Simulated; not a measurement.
**Li2HfN2 (P-3m1): cell relaxations under several functionals in Python**

Aim: cell relaxations under several functionals, for Li2HfN2 (P-3m1), run from a script.

Program: an electronic-structure code through its Python package. The levels of theory stand in the script. These are calculated values, not measurements.

### Step 1. The structure

Symmetry: P-3m1, No. 164, trigonal system. The conventional cell has a = 3.237 Å, b = 3.237 Å, c = 5.424 Å, α = 90.00°, β = 90.00°, γ = 120.00°. Around Li (site symmetry 3m) lie 4 N at 2.07 to 2.15 Å and 3 Li at 2.26 Å. Hf (site symmetry -3m) has 6 N at 2.22 Å in its first shell of neighbours. N (site symmetry 3m) has 4 Li at 2.07 to 2.15 Å and 3 Hf at 2.22 Å in its first shell of neighbours.

The script holds or builds the structure itself.

### Step 2. Script

lattice.py

```python
"""How the lattice of Li2HfN2 depends on the functional."""

import warnings

import dft as az
import numpy as np

def edges_and_angles(cell):
    cell = np.asarray(cell)
    a, b, c = np.linalg.norm(cell, axis=1)
    cosines = cell[1] @ cell[2] / (b * c), cell[0] @ cell[2] / (a * c), cell[0] @ cell[1] / (a * b)
    return (a, b, c, *np.degrees(np.arccos(cosines)))


def main() -> None:
    warnings.simplefilter("ignore", az.DeckWarning)

    crystal = (
        az.Lattice.from_parameters(3.23712095, 3.23712095, 5.42359518, alpha=90, beta=90, gamma=120)
        .space_group(164)
        .atom("Li", (2 / 3, 1 / 3, 0.38278857))
        .atom("Hf", (0.0, 0.0, 0.0))
        .atom("N", (2 / 3, 1 / 3, 0.77938486))
    )

    calculation = (
        crystal.calculation()
        .occupations("Fixed")
        .kpoints(12, 12, 4)
        .relax(cell=True)
    )

    levels = [("pbesol", "none"), ("blyp", "d3bj"), ("lda", "none")]
    print("level            a       b       c    alpha   beta  gamma  V/atom  steps")
    for name, dispersion in levels:
        seen = []
        run = calculation.functional(name, dispersion=dispersion).session().plan()
        res = run.execute(on_event=lambda e: seen.append(e) if e["event"] == "relax_step" else None)
        cell = res.lattice.cell_ang
        label = name if dispersion == "none" else f"{name}+{dispersion}"
        print("{:13s} {:7.4f} {:7.4f} {:7.4f} {:6.2f} {:6.2f} {:6.2f}".format(label, *edges_and_angles(cell)), f"{abs(np.linalg.det(cell)) / len(res.lattice.sites):7.3f} {len(seen):5d}")


if __name__ == "__main__":
    main()
```

### Step 3. The calls as engine input

The package turns the script's settings into the engine's input (first run):

```yaml
crystal:
  lattice:
    a: 3.23712095
    b: 3.23712095
    c: 5.42359518
    alpha: 90.0
    beta: 90.0
    gamma: 120.0
  space_group: 164
  atoms:
    - { symbol: Li, position: [0.6666666666666666, 0.3333333333333333, 0.38278857] }
    - { symbol: Hf, position: [0.0, 0.0, 0.0] }
    - { symbol: "N", position: [0.6666666666666666, 0.3333333333333333, 0.77938486] }
kpoints:
  mp_grid:
    grid: [12, 12, 4]
hamiltonian:
  xc: pbesol
  dispersion: none
scf:
  occupations:
    method: fixed
relax:
  cell: {}
```

### Step 4. The run

Command:

```bash
> python lattice.py
```

What it wrote:

```text
level            a       b       c    alpha   beta  gamma  V/atom  steps
pbesol         3.2281  3.2281  5.4189  90.00  90.00 120.00   9.780     5
blyp+d3bj      3.2141  3.2141  5.2826  90.00  90.00 120.00   9.452    10
lda            3.1987  3.1987  5.3349  90.00  90.00 120.00   9.454     9
```

Wall time 89 s (1 thread of Arm Neoverse V2, shared host); peak memory 0.49 GiB.

### Step 5. Inputs of later runs

The engine's inputs for the other runs:

Run 2, against run 1:

```diff
@@ -18,2 +18,2 @@
-  xc: pbesol
-  dispersion: none
+  xc: blyp
+  dispersion: d3bj
```

Run 3, against run 1:

```diff
@@ -18 +18 @@
-  xc: pbesol
+  xc: lda
```

### Step 6. The runs side by side

One row for each of the 3 runs:

```csv
run,functional,dispersion,energy (eV/atom),final volume (Å³/atom),gap on the mesh (eV),SCF cycles in all,CPU time (s)
1,pbesol,none,-3353.4609,9.78,1.78,25,17
2,blyp,d3bj,-3387.1415,9.45,1.85,56,38
3,lda,none,-3326.9247,9.45,1.74,51,33
```

Totals under unlike functionals or potentials can't be compared directly.

### Step 7. How the relaxation of run 1 went

Step by step:

```csv
step,E - E(step 1) (eV/cell),largest force component (eV/Å),pressure (GPa),volume (Å³)
1,0.0000,0.0491,-0.98,49.22
2,-0.0020,0.0336,-0.18,48.97
3,-0.0025,0.0100,0.12,48.87
4,-0.0024,0.0028,0.02,48.90
5,-0.0015,0.0029,-0.01,48.90
```

Step 1 is the start. Step 5 repeats the geometry before it on a plane-wave basis chosen anew for that cell, so its energy need not be comparable with the rows above.

|  | before | after | change |
| --- | --- | --- | --- |
| a (Å) | 3.237 | 3.228 | -0.3 % |
| b (Å) | 3.237 | 3.228 | -0.3 % |
| c (Å) | 5.424 | 5.419 | -0.1 % |
| volume (Å³/atom) | 9.84 | 9.78 | -0.6 % |
| shortest distance (Å) | 2.066 | 2.057 | -0.4 % |
| space group (0.01 Å) | P-3m1 | P-3m1 | same |

Forces and stress were held to the start's 12 operations: a distortion of lower symmetry was not tested.

### Step 8. The relaxation of run 3, step by step

Relaxation path:

| step | energy from step 1 (eV/cell) | largest force component (eV/Å) | pressure (GPa) | volume (Å³) |
| --- | --- | --- | --- | --- |
| 1 | 0.0000 | 0.0906 | -6.20 | 49.22 |
| 2 | -0.0374 | 0.2299 | -0.24 | 47.68 |
| 3 | -0.0417 | 0.0317 | -0.02 | 47.40 |
| 4 | -0.0424 | 0.0486 | -0.02 | 47.36 |
| 5 | -0.0427 | 0.0208 | -0.02 | 47.35 |
| 6 | -0.0429 | 0.0002 | 0.00 | 47.32 |
| 7 | -0.0372 | 0.0007 | -0.17 | 47.32 |
| 8 | -0.0374 | 0.0003 | -0.01 | 47.27 |
| 9 | -0.0372 | 0.0003 | -0.01 | 47.27 |

Step 1 is the start. Steps 7, 9 each repeat the geometry before them on a plane-wave basis chosen anew, so the energy can jump there without any move.

|  | before | after | change |
| --- | --- | --- | --- |
| a (Å) | 3.237 | 3.199 | -1.2 % |
| b (Å) | 3.237 | 3.199 | -1.2 % |
| c (Å) | 5.424 | 5.335 | -1.6 % |
| volume (Å³/atom) | 9.84 | 9.45 | -4.0 % |
| shortest distance (Å) | 2.066 | 2.035 | -1.5 % |
| space group (0.01 Å) | P-3m1 | P-3m1 | same |

Forces and stress were held to the start's 12 operations: a distortion of lower symmetry was not tested.

### Step 9. What came out

```
       quantity                                      value
  runs compared                                          3
 relaxed volume  9.45 (blyp d3bj) to 9.78 Å³/atom (pbesol)
gap on the mesh               1.74 (lda) to 1.85 eV (blyp)
```

**Reading.** From smallest to largest: BLYP+D3BJ (9.45 Å³ an atom, -4.0 % against the start), LDA (9.45 Å³ an atom, -4.0 % against the start) and PBEsol (9.78 Å³ an atom, -0.6 % against the start). The spread is 3.5 % in volume. In run 1, the volume shrank by 0.6 % over 3 moves, and the space group stayed P-3m1. In run 3, over 6 moves the cell shrank by 4.0 % in volume, and the space group stayed P-3m1. Spin is left out of this run. Spin-orbit coupling, which matters for elements this heavy, is left out. The structure comes from a database of computed cells and needn't be a stable or known phase.
